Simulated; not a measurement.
# Molecular dynamics of ThH₂

input.yaml

```yaml
accuracy: low
crystal:
  lattice:
    - [0.0, 0.0, -10.539757]
    - [-4.295527, 4.295527, 0.0]
    - [4.295527, 4.295527, -5.269878]
  atoms:
    - { symbol: Th, position: [0.75, 0.5, 0.0] }
    - { symbol: H, position: [0.5, 0.75, 0.25] }
    - { symbol: H, position: [0.5, 0.25, 0.25] }
    - { symbol: Th, position: [0.75, 0.5, 0.5] }
    - { symbol: H, position: [0.5, 0.75, 0.75] }
    - { symbol: H, position: [0.5, 0.25, 0.75] }
    - { symbol: Th, position: [0.5, 0.0, 0.0] }
    - { symbol: H, position: [0.25, 0.25, 0.25] }
    - { symbol: H, position: [0.25, 0.75, 0.25] }
    - { symbol: Th, position: [0.5, 0.0, 0.5] }
    - { symbol: H, position: [0.25, 0.25, 0.75] }
    - { symbol: H, position: [0.25, 0.75, 0.75] }
    - { symbol: Th, position: [0.25, 0.5, 0.0] }
    - { symbol: H, position: [0.0, 0.75, 0.25] }
    - { symbol: H, position: [0.0, 0.25, 0.25] }
    - { symbol: Th, position: [0.25, 0.5, 0.5] }
    - { symbol: H, position: [0.0, 0.75, 0.75] }
    - { symbol: H, position: [0.0, 0.25, 0.75] }
    - { symbol: Th, position: [0.0, 0.0, 0.0] }
    - { symbol: H, position: [0.75, 0.25, 0.25] }
    - { symbol: H, position: [0.75, 0.75, 0.25] }
    - { symbol: Th, position: [0.0, 0.0, 0.5] }
    - { symbol: H, position: [0.75, 0.25, 0.75] }
    - { symbol: H, position: [0.75, 0.75, 0.75] }
basis:
  ecutwfc: 420.0
kpoints:
  mp_grid: { grid: [2, 2, 2] }
hamiltonian:
  xc: pbe
scf:
  occupations: { method: fermi_dirac, width: 0.24 }
  lower_state_search: "off"
md:
  timestep: 0.5
  n_steps: 310
  ensemble: nvt_langevin
  temperature: 300.0
  initial_velocities: maxwell_boltzmann
  seed: 473255
  friction: 0.02
  temperature_schedule: [{ n_steps: 310, end_temperature: 2800.0 }]
```

Command:

```bash
$ dft run input.yaml --threads 2 --pin off --max-ram 5120MiB --backend cpu --events-out ev --progress --plain --runs-dir out
```

It starts from a structure without forces on its atoms.

Output, in part (step lines):

```
md step     0: t =     0.00 fs  T =   287.5 K (target 300.0 K)  F+E_penalty+E_count = -106133.36051600 eV  E_kin = 0.891894 eV  (6 SCF iters)
md step     1: t =     0.50 fs  T =   303.8 K (target 304.0 K)  F+E_penalty+E_count = -106133.35841271 eV  E_kin = 0.942539 eV  (6 SCF iters)
md step     2: t =     1.00 fs  T =   307.8 K (target 312.1 K)  F+E_penalty+E_count = -106133.35178795 eV  E_kin = 0.954954 eV  (6 SCF iters)
md step     3: t =     1.50 fs  T =   313.7 K (target 320.2 K)  F+E_penalty+E_count = -106133.34064365 eV  E_kin = 0.973225 eV  (6 SCF iters)
md step     4: t =     2.00 fs  T =   313.8 K (target 328.2 K)  F+E_penalty+E_count = -106133.32517960 eV  E_kin = 0.973547 eV  (6 SCF iters)
md step     5: t =     2.50 fs  T =   297.5 K (target 336.3 K)  F+E_penalty+E_count = -106133.30603001 eV  E_kin = 0.922763 eV  (4 SCF iters)
md step     6: t =     3.00 fs  T =   281.2 K (target 344.4 K)  F+E_penalty+E_count = -106133.28359469 eV  E_kin = 0.872347 eV  (4 SCF iters)
md step     7: t =     3.50 fs  T =   277.7 K (target 352.4 K)  F+E_penalty+E_count = -106133.25786648 eV  E_kin = 0.861420 eV  (4 SCF iters)
[... lines left out ...]
md step   310: t =   155.00 fs  T =  1566.6 K (target 2796.0 K)  F+E_penalty+E_count = -106127.56600061 eV  E_kin = 4.860106 eV  (7 SCF iters)
```

The steps, from the saved trajectory:

```tsv
time (fs)	T (K)	potential energy less start (eV)
0.0	288	0.000
5.0	247	0.197
10.0	158	0.522
15.0	191	0.585
20.0	280	0.379
25.0	328	0.335
30.0	361	0.472
35.0	367	0.764
40.0	491	1.037
45.0	509	1.137
50.0	510	1.383
55.0	605	1.334
60.0	586	1.674
65.0	697	2.052
70.0	873	1.832
75.0	1009	2.227
80.0	1021	2.250
85.0	1305	2.064
90.0	878	2.548
95.0	836	2.592
100.0	792	2.651
105.0	976	2.835
110.0	1147	2.808
115.0	1496	2.681
120.0	1445	3.532
125.0	1550	3.496
130.0	1765	3.542
135.0	1453	4.566
140.0	1639	5.162
145.0	1861	5.188
150.0	1709	5.476
155.0	1567	5.795
```

All steps were run. The schedule's set-point averaged 2175 K over the second half and the system 1358 K, so it lags behind the ramp. A run of 0.15 ps of so small a system gives no equilibrium averages. Limits of this set-up: coarse k mesh, low accuracy level.

Mean squared displacements from the first frame to the last, about the centre of mass: Th 0.05 Å², H 0.70 Å².

Last frame:

```xyz
24
Lattice="0.0000 0.0000 -10.5398 -4.2955 4.2955 0.0000 4.2955 4.2955 -5.2699" Properties=species:S:1:pos:R:3
Th -2.248 1.902 -7.888
H -2.241 4.675 -6.823
H -0.971 2.593 -6.455
Th -0.223 4.265 -10.779
H -0.566 6.575 -9.741
H 1.979 4.117 -9.823
Th -0.007 0.114 -5.458
H -0.026 0.812 -3.222
H -2.007 4.074 -3.884
Th 2.054 2.357 -7.881
H 3.401 3.924 -6.880
H 0.267 6.896 -6.555
Th -2.111 2.150 -2.553
H -2.134 4.720 -1.281
H 0.180 2.231 -1.153
Th -0.106 4.446 -5.034
H -0.219 6.882 -3.656
H 2.270 3.995 -4.371
Th 0.122 -0.009 0.066
H -0.109 2.477 -9.065
H -2.088 2.932 -9.794
Th 2.076 2.240 -2.481
H 1.982 4.138 -11.665
H -0.358 7.346 -12.085
```

Run time: 34 min on 2 threads of Arm Neoverse V2 (shared host), peak memory 1.2 GiB.
